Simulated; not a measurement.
**AlCu3: a line through a two-coordinate scan**

Aim: follow the energy of AlCu3 (Fm-3m, No. 225; 4 atoms in the cell) along one coordinate, amplitude of mode 5 (163 cm⁻¹), with the other held at amplitude of mode 4 (163 cm⁻¹) = −0.155 Å.

Method: DFT PBEsol, scalar-relativistic, plane waves, PAW.

1 further run of the same task is left out (set aside as unsound or not needed). Runs told in other sessions of the task aren't counted.

## 1. The starting structure

The structure is cubic, space group Fm-3m (No. 225). The conventional cell has a = 5.767 Å, b = 5.767 Å, c = 5.767 Å, α = 90.00°, β = 90.00°, γ = 90.00°. Al (site symmetry m-3m) is surrounded by 8 Cu at 2.50 Å. Cu (site symmetry m-3m) has 8 Cu at 2.50 Å in its first shell of neighbours. Cu (site symmetry -43m) is surrounded by 4 Al at 2.50 Å and 4 Cu at 2.50 Å.

As a file:

```
CELL_PARAMETERS angstrom
0.00000 2.88337 2.88337
2.88337 0.00000 2.88337
2.88337 2.88337 0.00000
ATOMIC_POSITIONS crystal
Al 0.00000 0.00000 0.00000
Cu 0.50000 0.50000 0.50000
Cu 0.25000 0.25000 0.25000
Cu 0.75000 0.75000 0.75000
```

It goes back to an entry of the Materials Project, which need not be the stable form.

It is the result of an earlier relaxation at this level (volume 11.99 Å³/atom; gap on the mesh: none (metal)).

## 2. What is varied

The energy is mapped over two normal modes frozen in (zone-centre modes of the cell shown).

The axes are (1) amplitude of mode 4 (163 cm⁻¹), largest displacement: 11 values from −0.155 Å; (2) amplitude of mode 5 (163 cm⁻¹), largest displacement: 11 values from −0.155 Å.

Nothing else is relaxed (the cell and all other modes fixed). Energies count from the relaxed high-symmetry cell. Points are written as (first, second).

The modes come from a phonon run on the reference cell, made beforehand.

The patterns, per unit of each coordinate (Å):

| atom | x1 | y1 | z1 | x2 | y2 | z2 |
| --- | --- | --- | --- | --- | --- | --- |
| Al1 | 0.000 | 0.000 | 0.000 | 0.000 | 0.000 | 0.000 |
| Cu2 | 0.000 | 0.000 | 0.000 | 0.000 | 0.000 | 0.000 |
| Cu3 | 1.000 | 0.000 | 0.000 | 0.000 | 1.000 | 0.000 |
| Cu4 | -1.000 | 0.000 | 0.000 | 0.000 | -1.000 | 0.000 |

## 3. Point (−0.155 Å, −0.155 Å)

input.yaml

```yaml
crystal:
  lattice:
    - [0.0, 2.8833694744, 2.8833694744]
    - [2.8833694744, 0.0, 2.8833694744]
    - [2.8833694744, 2.8833694744, 0.0]
  atoms:
    - { symbol: Al, position: [0.0, 0.0, 0.0] }
    - { symbol: Cu, position: [0.5, 0.5, 0.5] }
    - { symbol: Cu, position: [0.25, 0.25, 0.1962434484] }
    - { symbol: Cu, position: [0.75, 0.75, 0.8037565516] }
basis:
  ecutwfc: 520.0
kpoints:
  mp_grid: { grid: [12, 12, 12] }
hamiltonian:
  xc: pbesol
  pseudopotentials: { kind: paw, paw: { folder: soft_1 } }
scf:
  occupations: { method: gaussian, width: 0.15 }
output:
  forces: true
  stress: true
  eigenvalues: true
  write_density: true
  write_potential: true
  elf: true
  volumetric_format: npy
```

Launch:

```
dft run input.yaml --threads 2 --pin off --max-ram 4096MiB --backend cpu --events-out ev --progress --plain --runs-dir out
```

Standard output:

```text
Warning: <dir> the record states the generating functional pbe (its physics header spells it `PBE`), which answers neither for hamiltonian.xc's functional nor for the pbesol family's — results may be inconsistent (PPs are generated against a specific XC)
Warning: <dir> the record states the generating functional pbe (its physics header spells it `PBE`), which answers neither for hamiltonian.xc's functional nor for the pbesol family's — results may be inconsistent (PPs are generated against a specific XC)
Warning: RAYON_NUM_THREADS=2 ignored (pool sized by the plan → 2); use --threads N
Engine: dft, x86_64-unknown-linux-gnu
Pseudopotentials: kind: paw
Pseudopotential: Al, paw, valence charge 3, recommended cutoff 420 eV (normal), <dir>
Pseudopotential: Cu, paw, valence charge 19, recommended cutoff 420 eV (normal), <dir>
Functional definition: PBEsol
  exchange = pbesol_x
  correlation = pbesol_c
Crystal: 4 atoms, lattice volume = 47.944 Å³
Basis set: ecut = 520 eV, 1243 PW (Γ), exchange–correlation on 64×64×64 points (8 copies of the dense FFT grid, shifted against one another)
Bands: 36, of which v1, the nominal top of the filled ones, is band 30 counted from 1 (29 counted from 0)
Symmetry: 4 space group operations
Space group: C2/m (ITA 12), of the structure as read, at distance tolerance 3.6e-5 Å
k-points: 476 of 1728
Non-local potential: Al, projectors of the file, l = 0: 2, l = 1: 2, l = 2: 1
Non-local potential: Cu, projectors of the file, l = 0: 3, l = 1: 2, l = 2: 3, l = 3: 1
PAW form: soft (Blöchl's): semilocal exchange-correlation on the pseudo side does not see the compensation charge
PAW frozen core: Al, regenerated for the run's functional, and the local potential with it (the file was generated under x = pbe(κ = 0.804, μ = 0.2195149727645171), c = pbe(β = 0.06672455060314922))
PAW frozen core: Cu, regenerated for the run's functional, and the local potential with it (the file was generated under x = pbe(κ = 0.804, μ = 0.2195149727645171), c = pbe(β = 0.06672455060314922))
PAW one-centre angular grid: Al, 110 points (default); XC on 64 Gauss nodes
PAW one-centre angular grid: Cu, 590 points (default); XC on 64 Gauss nodes
Initial density: superposition of atomic densities (chi_scale 0.1, normalization cell, long waves kept (reshape's long-wave potential 0.00 eV rms))
Initial wavefunctions: pseudopotential atomic-orbital guess
Functional: x = pbesol(κ = 0.804, μ = 0.12345679012345678), c = pbesol(β = 0.046)
SCF iter   1: F=—  HF=-20296.226695 eV  |F-HF|=—  |Δ(HF+E_count)|=         —  Δρ=3.14e-1  dr2=3.05e1  ethr=3.10e-3  ⟨swp⟩=4.7  Hψ=57513  notcnv=0
preconditioner: auto → Kerker (q_TF=auto, 2.832 Å⁻¹)  [metal: Δε(μ)=0.003 eV  Ē_g=7.738 eV  σ=0.150 eV  W_gap=0.01  n_scr=14 (ndim 8)  ℏωp=32.2 eV  f_vac=0.000  D(μ)=1.70/eV (n_scr^D=14)]
SCF iter   2: F=—  HF=-20292.198185 eV  |F-HF|=—  |Δ(HF+E_count)|=    4.03e0  Δρ=8.29e-2  dr2=2.90e0  ethr=3.10e-3  ⟨swp⟩=2.1  Hψ=37553  notcnv=0  defer=565
SCF iter   3: F=—  HF=-20291.461392 eV  |F-HF|=—  |Δ(HF+E_count)|=   7.37e-1  Δρ=5.18e-2  dr2=1.16e0  ethr=3.10e-3  ⟨swp⟩=2.0  Hψ=23009  notcnv=0  defer=598
SCF iter   4: F=—  HF=-20291.252644 eV  |F-HF|=—  |Δ(HF+E_count)|=   2.09e-1  Δρ=1.05e-2  dr2=5.48e-2  ethr=1.94e-3  ⟨swp⟩=2.0  Hψ=25341  notcnv=0  defer=598
SCF iter   5: F=—  HF=-20291.298811 eV  |F-HF|=—  |Δ(HF+E_count)|=   4.62e-2  Δρ=1.06e-2  dr2=3.12e-2  ethr=9.14e-5  ⟨swp⟩=2.0  Hψ=31615  notcnv=0  defer=591
SCF iter   6: F=—  HF=-20291.288630 eV  |F-HF|=—  |Δ(HF+E_count)|=   1.02e-2  Δρ=1.39e-3  dr2=6.33e-4  ethr=5.20e-5  ⟨swp⟩=2.0  Hψ=23976  notcnv=0  defer=591
SCF iter   7: F=—  HF=-20291.290778 eV  |F-HF|=—  |Δ(HF+E_count)|=   2.15e-3  Δρ=7.14e-4  dr2=2.69e-4  ethr=1.05e-6  ⟨swp⟩=2.0  Hψ=30849  notcnv=0  defer=591
SCF iter   8: F=—  HF=-20291.290712 eV  |F-HF|=—  |Δ(HF+E_count)|=   6.58e-5  Δρ=1.49e-4  dr2=1.66e-5  ethr=4.48e-7  ⟨swp⟩=2.0  Hψ=25068  notcnv=0  defer=591
SCF iter   9: F=—  HF=-20291.290707 eV  |F-HF|=—  |Δ(HF+E_count)|=   5.04e-6  Δρ=4.88e-5  dr2=1.52e-6  ethr=2.76e-8  ⟨swp⟩=2.0  Hψ=24759  notcnv=0  defer=591
SCF iter  10: F=—  HF=-20291.290707 eV  |F-HF|=—  |Δ(HF+E_count)|=   7.82e-8  Δρ=1.19e-5  dr2=4.48e-8  ethr=1.67e-10  ⟨swp⟩=11.4  Hψ=126016  notcnv=0
SCF iter  11: F=—  HF=-20291.290707 eV  |F-HF|=—  |Δ(HF+E_count)|=   6.06e-8  Δρ=8.30e-6  dr2=1.96e-8  ethr=7.47e-11  ⟨swp⟩=7.4  Hψ=97191  notcnv=0
SCF iter  12: F=-20291.290707 eV  HF=-20291.290707 eV  |F-HF|=1.59e-9  |Δ(HF+E_count)|=   7.72e-9  Δρ=1.86e-6  dr2=1.01e-9  ethr=3.27e-11  ⟨swp⟩=6.0  Hψ=90649  notcnv=0
SCF 1 converged in 12 iterations: F = -20291.290707 eV  dr2 = 1.01e-9
SCF converged after 12 iterations
Free energy (F): -20291.290707 eV
Harris-Foulkes:  -20291.290707 eV  (|F-HF|=1.59e-9)
Internal energy: -20291.279318 eV  (E = F + TS)
E sigma→0 (E₀):  -20291.285012 eV
Entropy (-TS):   -0.011389 eV (-2.847 meV/atom)
Fermi energy:    15.096825 eV
--- Per-component energies (eV) ---
  E_band       = -1174.500781
  E_kinetic    = 814.351633
  E_local      = -15361.074290  (includes V_loc(G=0)·N_el)
  E_nonlocal   = 2680.412275
  E_hartree    = 6605.454248
  E_xc         = -246.608648
  E_vxc        = -300.566018  (∫ρ·V_xc dr)
  E_paw        = -5790.311899  (= ΣΔE_a)
  E_vpaw       = -2218.536891  (= ΣTr[D̂ρ^β])
  E_aug_tail   = 0.001037  (compensation charges beyond the density's cutoff)
  E_ewald      = -8994.141421
  E_core_change = 0.637747  (= ΣΔE_core)
  E_smearing   = -0.011389  (= −TS)
  E_closure    = 0.000000  (closes the sum)
  Σ components = -20291.290707   (vs F -20291.290707, Δ=0.00e0)
--- Forces (eV/Å), atoms counted from 1 ---
  atom   1  Al    -0.00000000    -0.00000000     0.00000000
  atom   2  Cu     0.00000000     0.00000000     0.00000000
  atom   3  Cu     1.11384335     1.11384335    -0.03476060
  atom   4  Cu    -1.11384335    -1.11384335     0.03476060
  max |Σ_I F_I| component: 0.00e0 eV/Å
--- Stress (GPa, compression-positive) ---
        4.431333       3.100796      -0.080090
        3.100796       4.431333      -0.080090
       -0.080090      -0.080090       4.611333
  P = ⅓ Tr σ = 4.4913 GPa (44.913 kbar)
--- Band table (eV; the first three rows and the last of 476) ---
  k-point 0: bands = ["-97.9101", "-97.9051", "-97.5372", "-55.4815", "-55.4694", "-55.4334", "-55.4063", "-55.4029", "-55.4006", "-55.0894", "-55.0522", "-55.0280", "4.3411", "10.2325", "10.2355", "10.2485", "10.2921", "10.4546", "11.0775", "11.2547", "11.2956", "12.0397", "12.2490", "12.3100", "12.3384", "12.3391", "12.5258", "12.6033", "18.7387", "18.7652", "18.8361", "19.1997", "19.2285", "19.2748", "20.3798", "21.2162"]
  k-point 1: bands = ["-97.9101", "-97.9051", "-97.5372", "-55.4815", "-55.4696", "-55.4336", "-55.4062", "-55.4053", "-55.3978", "-55.0898", "-55.0521", "-55.0279", "4.4369", "10.1736", "10.1758", "10.3353", "10.3883", "10.3896", "11.1129", "11.2534", "11.2704", "11.9557", "12.1383", "12.2449", "12.4248", "12.4321", "12.5211", "12.5900", "17.5871", "18.2805", "18.3919", "19.2963", "19.6277", "19.6841", "20.9428", "21.6835"]
  k-point 2: bands = ["-97.9100", "-97.9052", "-97.5373", "-55.4814", "-55.4700", "-55.4342", "-55.4075", "-55.4060", "-55.3946", "-55.0907", "-55.0518", "-55.0277", "4.7216", "10.1262", "10.1354", "10.2483", "10.4589", "10.5345", "11.1153", "11.2033", "11.2093", "11.8011", "12.0105", "12.1460", "12.4975", "12.5023", "12.5699", "12.5710", "16.0024", "17.8661", "17.9445", "19.2317", "19.7608", "19.8204", "21.1364", "21.6897"]
  k-point 475: bands = ["-97.9096", "-97.9056", "-97.5373", "-55.4777", "-55.4742", "-55.4328", "-55.4072", "-55.4056", "-55.3978", "-55.0893", "-55.0519", "-55.0277", "7.4376", "7.6146", "10.2805", "10.3221", "10.9893", "11.0059", "11.0999", "11.1673", "11.3061", "11.3448", "11.6626", "11.6698", "12.1704", "12.4041", "12.4987", "12.5566", "12.7077", "17.4578", "17.4691", "18.1910", "18.4702", "18.8132", "20.6939", "25.7662"]
```

Wall time 24 s (2 threads of Intel Xeon 6975P-C (Granite Rapids), shared host); peak memory 0.98 GiB.

The maps below are laid out on this run's own conventional cell (a, b, c = 7.063, 4.078, 4.078 Å).

Density in a lattice plane of the grid's cell (edges 7.06 and 4.08 Å, at 0.000 of the third edge), which holds Al and Cu.

Values in e/Å³, 6 rows by 12 columns:
```
 0.17  0.33  2.53 59.35  6.26  0.27  0.22  0.39  0.37  0.24  0.22  0.12
 0.22  0.42  6.24  6.60  0.37  0.28  2.52  4.27  0.42  0.18  0.19  0.21
 0.20  0.29  0.35  0.21  0.24  3.94 71.50  3.94  0.24  0.21  0.35  0.29
 0.22  0.21  0.19  0.18  0.42  4.27  2.52  0.28  0.37  6.60  6.24  0.42
 0.17  0.12  0.22  0.24  0.37  0.39  0.22  0.27  6.26 59.35  2.53  0.33
 0.05  0.15  0.33  1.02  2.35  0.43  0.24  0.43  2.35  1.02  0.33  0.15
```
Columns run along the first of these edges and rows up along the second, over one cell in 12 and 6 even steps from the bottom left corner. Atoms in the plane (fractional): Al at (0.00, 0.00), Cu at (0.50, 0.50), Cu at (0.25, 0.80), Cu at (0.75, 0.20).

ELF in the same plane.

Ten even steps from '0' (0.04) to '9' (0.88):
```
015521231112322112246300
255213861112222222455200
542116721122111112455434
431112111211111112344555
321111112111441112333333
221111221115951112211112
333333321114411121111112
455544321111111211121113
543455421111122112761124
200255422222221116831255
000364221122321113212551
911552111112221111125511
```
Columns run along the first of these edges and rows up along the second, over one cell in 24 and 12 even steps from the bottom left corner. Atoms in the plane (fractional): Al at (0.00, 0.00), Cu at (0.50, 0.50), Cu at (0.25, 0.80), Cu at (0.75, 0.20).

Both are smooth fields of the valence electrons: close to the nuclei they are not physical.

Outside the cores ELF peaks at 0.57 beside Al, off the lines to its neighbours, 1.0 Å from Al; 0.51 in the shell around Al, 1.0 Å from Al.

Energy on the map's scale: 322 meV.

## 4. The run at (−0.155 Å, −0.124 Å)

input.yaml, as its differences from that of step 3:

```diff
@@ -8,4 +8,4 @@
     - { symbol: Cu, position: [0.5, 0.5, 0.5] }
-    - { symbol: Cu, position: [0.25, 0.25, 0.1962434484] }
-    - { symbol: Cu, position: [0.75, 0.75, 0.8037565516] }
+    - { symbol: Cu, position: [0.2553756552, 0.2446243448, 0.2016191035] }
+    - { symbol: Cu, position: [0.7446243448, 0.7553756552, 0.7983808965] }
 basis:
@@ -23,5 +23 @@
   eigenvalues: true
-  write_density: true
-  write_potential: true
-  elf: true
-  volumetric_format: npy
```

Launch:

```
dft run input.yaml --threads 2 --pin off --max-ram 4096MiB --backend cpu --events-out ev --progress --plain --runs-dir out
```

Standard output (excerpt; [...] marks lines left out):

```text
[...]
SCF converged after 12 iterations
Free energy (F): -20291.351600 eV
[...]
E sigma→0 (E₀):  -20291.345918 eV
Entropy (-TS):   -0.011364 eV (-2.841 meV/atom)
Fermi energy:    15.091607 eV
[...]
--- Forces (eV/Å), atoms counted from 1 ---
  atom   1  Al     0.00000000     0.00000000     0.00000000
  atom   2  Cu     0.00000000     0.00000000     0.00000000
  atom   3  Cu     1.10672605     0.85514347    -0.02736288
  atom   4  Cu    -1.10672605    -0.85514347     0.02736288
[...]
--- Stress (GPa, compression-positive) ---
        3.688692       2.504163      -0.063973
        2.504163       3.577667      -0.054692
       -0.063973      -0.054692       3.745414
  P = ⅓ Tr σ = 3.6706 GPa (36.706 kbar)
--- Band table (eV; the first three rows and the last of 868) ---
[...]
```

It took 36 s on 2 threads of Intel Xeon 6975P-C (Granite Rapids), shared host; peak memory 1.5 GiB.

On the map this point reads 261 meV.

## 5. Changed: mp_grid.grid [8, 8, 8], ecutwfc left out

input.yaml, as its differences from that of step 4:

```diff
@@ -10,6 +10,4 @@
     - { symbol: Cu, position: [0.7446243448, 0.7553756552, 0.7983808965] }
-basis:
-  ecutwfc: 520.0
 kpoints:
-  mp_grid: { grid: [12, 12, 12] }
+  mp_grid: { grid: [8, 8, 8] }
 hamiltonian:
@@ -21,3 +19,3 @@
   forces: true
+  eigenvalues: true
   stress: true
-  eigenvalues: true
```

Launch:

```
dft run input.yaml --threads 2 --pin off --max-ram 4096MiB --backend cpu --events-out ev --progress --plain --runs-dir out
```

Standard output (excerpt; [...] marks lines left out):

```text
Warning: <dir> the record states the generating functional pbe (its physics header spells it `PBE`), which answers neither for hamiltonian.xc's functional nor for the pbesol family's — results may be inconsistent (PPs are generated against a specific XC)
[...]
Warning: RAYON_NUM_THREADS=2 ignored (pool sized by the plan → 2); use --threads N
[...]
Pseudopotentials: kind: paw
Pseudopotential: Al, paw, valence charge 3, recommended cutoff 420 eV (normal), <dir>
Pseudopotential: Cu, paw, valence charge 19, recommended cutoff 420 eV (normal), <dir>
Functional definition: PBEsol
[...]
Crystal: 4 atoms, lattice volume = 47.944 Å³
Basis set: ecut = 420 eV, 941 PW (Γ), exchange–correlation on 60×60×60 points (8 copies of the dense FFT grid, shifted against one another)
Bands: 36, of which v1, the nominal top of the filled ones, is band 30 counted from 1 (29 counted from 0)
Symmetry: 2 space group operations
Space group: P-1 (ITA 2), of the structure as read, at distance tolerance 3.6e-5 Å
k-points: 260 of 512
[...]
SCF iter   1: F=—  HF=-20296.277609 eV  |F-HF|=—  |Δ(HF+E_count)|=         —  Δρ=3.15e-1  dr2=3.06e1  ethr=3.10e-3  ⟨swp⟩=4.4  Hψ=31167  notcnv=0
[...]
SCF iter  11: F=-20291.350157 eV  HF=-20291.350157 eV  |F-HF|=8.26e-9  |Δ(HF+E_count)|=   2.56e-8  Δρ=5.22e-6  dr2=8.74e-9  ethr=5.33e-11  ⟨swp⟩=3.3  Hψ=26149  notcnv=0
[...]
SCF converged after 11 iterations
Free energy (F): -20291.350157 eV
[...]
E sigma→0 (E₀):  -20291.345426 eV
Entropy (-TS):   -0.009462 eV (-2.366 meV/atom)
Fermi energy:    15.136799 eV
[...]
--- Forces (eV/Å), atoms counted from 1 ---
  atom   1  Al     0.00000000     0.00000000     0.00000000
  atom   2  Cu     0.00000000     0.00000000     0.00000000
  atom   3  Cu     1.11798595     0.86445095    -0.02176249
  atom   4  Cu    -1.11798595    -0.86445095     0.02176249
[...]
--- Stress (GPa, compression-positive) ---
        3.717696       2.510318      -0.006085
        2.510318       3.530428       0.029617
       -0.006085       0.029616       3.668266
  P = ⅓ Tr σ = 3.6388 GPa (36.388 kbar)
--- Band table (eV; the first three rows and the last of 260) ---
[...]
```

Wall time 7.5 s (2 threads of Intel Xeon 6975P-C (Granite Rapids), shared host); peak memory 0.62 GiB.

| run | ending | energy change | pressure (GPa) | gap (eV) | force (eV/Å) | cycles | time |
| --- | --- | --- | --- | --- | --- | --- | --- |
| step 4 | converged | 0 | 3.7 | 0.00 | 1.40 | 12 | 36 s |
| variant | converged | +0.4 meV/atom | 3.6 | 0.00 | 1.41 | 11 | 7.5 s |

Changing the k-point mesh and cutoff leaves the energy as it was (+0.4 meV/atom). Cost: 11 SCF cycles against 12, 7.5 s against 36 s.

## 6. Point (−0.155 Å, −0.093 Å)

input.yaml, as its differences from that of step 4:

```diff
@@ -8,4 +8,4 @@
     - { symbol: Cu, position: [0.5, 0.5, 0.5] }
-    - { symbol: Cu, position: [0.2553756552, 0.2446243448, 0.2016191035] }
-    - { symbol: Cu, position: [0.7446243448, 0.7553756552, 0.7983808965] }
+    - { symbol: Cu, position: [0.2607513103, 0.2392486897, 0.2069947587] }
+    - { symbol: Cu, position: [0.7392486897, 0.7607513103, 0.7930052413] }
 basis:
```

Launch:

```
dft run input.yaml --threads 2 --pin off --max-ram 4096MiB --backend cpu --events-out ev --progress --plain --runs-dir out
```

Standard output (excerpt; [...] marks lines left out):

```text
[...]
SCF converged after 12 iterations
Free energy (F): -20291.397250 eV
[...]
E sigma→0 (E₀):  -20291.391542 eV
Entropy (-TS):   -0.011417 eV (-2.854 meV/atom)
Fermi energy:    15.086285 eV
[...]
--- Forces (eV/Å), atoms counted from 1 ---
  atom   1  Al     0.00000000     0.00000000     0.00000000
  atom   2  Cu     0.00000000     0.00000000     0.00000000
  atom   3  Cu     1.10058410     0.62094376    -0.02029292
  atom   4  Cu    -1.10058410    -0.62094376     0.02029292
[...]
--- Stress (GPa, compression-positive) ---
        3.111737       1.891972      -0.046197
        1.891972       2.954155      -0.032946
       -0.046197      -0.032946       3.072272
  P = ⅓ Tr σ = 3.0461 GPa (30.461 kbar)
--- Band table (eV; the first three rows and the last of 868) ---
[...]
```

Wall time 34 s (2 threads of Intel Xeon 6975P-C (Granite Rapids), shared host); peak memory 1.5 GiB.

That is 216 meV from the zero.

## 7. Point (−0.155 Å, −0.062 Å)

input.yaml, as its differences from that of step 6:

```diff
@@ -8,4 +8,4 @@
     - { symbol: Cu, position: [0.5, 0.5, 0.5] }
-    - { symbol: Cu, position: [0.2607513103, 0.2392486897, 0.2069947587] }
-    - { symbol: Cu, position: [0.7392486897, 0.7607513103, 0.7930052413] }
+    - { symbol: Cu, position: [0.2661269655, 0.2338730345, 0.2123704139] }
+    - { symbol: Cu, position: [0.7338730345, 0.7661269655, 0.7876295861] }
 basis:
```

Launch:

```
dft run input.yaml --threads 2 --pin off --max-ram 4096MiB --backend cpu --events-out ev --progress --plain --runs-dir out
```

Standard output (excerpt; [...] marks lines left out):

```text
Warning: <dir> the record states the generating functional pbe (its physics header spells it `PBE`), which answers neither for hamiltonian.xc's functional nor for the pbesol family's — results may be inconsistent (PPs are generated against a specific XC)
[...]
Warning: RAYON_NUM_THREADS=2 ignored (pool sized by the plan → 2); use --threads N
[...]
Pseudopotentials: kind: paw
Pseudopotential: Al, paw, valence charge 3, recommended cutoff 420 eV (normal), <dir>
Pseudopotential: Cu, paw, valence charge 19, recommended cutoff 420 eV (normal), <dir>
Functional definition: PBEsol
[...]
Crystal: 4 atoms, lattice volume = 47.944 Å³
Basis set: ecut = 520 eV, 1243 PW (Γ), exchange–correlation on 64×64×64 points (8 copies of the dense FFT grid, shifted against one another)
Bands: 36, of which v1, the nominal top of the filled ones, is band 30 counted from 1 (29 counted from 0)
Symmetry: 2 space group operations
Space group: P-1 (ITA 2), of the structure as read, at distance tolerance 3.6e-5 Å
k-points: 868 of 1728
[...]
SCF iter   1: F=—  HF=-20296.374844 eV  |F-HF|=—  |Δ(HF+E_count)|=         —  Δρ=3.15e-1  dr2=3.06e1  ethr=3.10e-3  ⟨swp⟩=4.6  Hψ=104668  notcnv=0
[...]
SCF iter  11: F=-20291.428962 eV  HF=-20291.428962 eV  |F-HF|=1.31e-8  |Δ(HF+E_count)|=   3.65e-8  Δρ=7.86e-6  dr2=1.86e-8  ethr=5.46e-11  ⟨swp⟩=3.8  Hψ=93502  notcnv=0
[...]
SCF converged after 11 iterations
Free energy (F): -20291.428962 eV
[...]
E sigma→0 (E₀):  -20291.423220 eV
Entropy (-TS):   -0.011484 eV (-2.871 meV/atom)
Fermi energy:    15.081826 eV
[...]
--- Forces (eV/Å), atoms counted from 1 ---
  atom   1  Al     0.00000000     0.00000000     0.00000000
  atom   2  Cu     0.00000000     0.00000000     0.00000000
  atom   3  Cu     1.09598825     0.40443275    -0.01343006
  atom   4  Cu    -1.09598825    -0.40443275     0.01343006
[...]
--- Stress (GPa, compression-positive) ---
        2.700136       1.267980      -0.029234
        1.267980       2.530742      -0.015693
       -0.029234      -0.015693       2.591113
  P = ⅓ Tr σ = 2.6073 GPa (26.073 kbar)
--- Band table (eV; the first three rows and the last of 868) ---
[...]
```

It took 41 s on 2 threads of Intel Xeon 6975P-C (Granite Rapids), shared host; peak memory 1.5 GiB.

Energy on the map's scale: 184 meV.

[end of part 1 of 2]
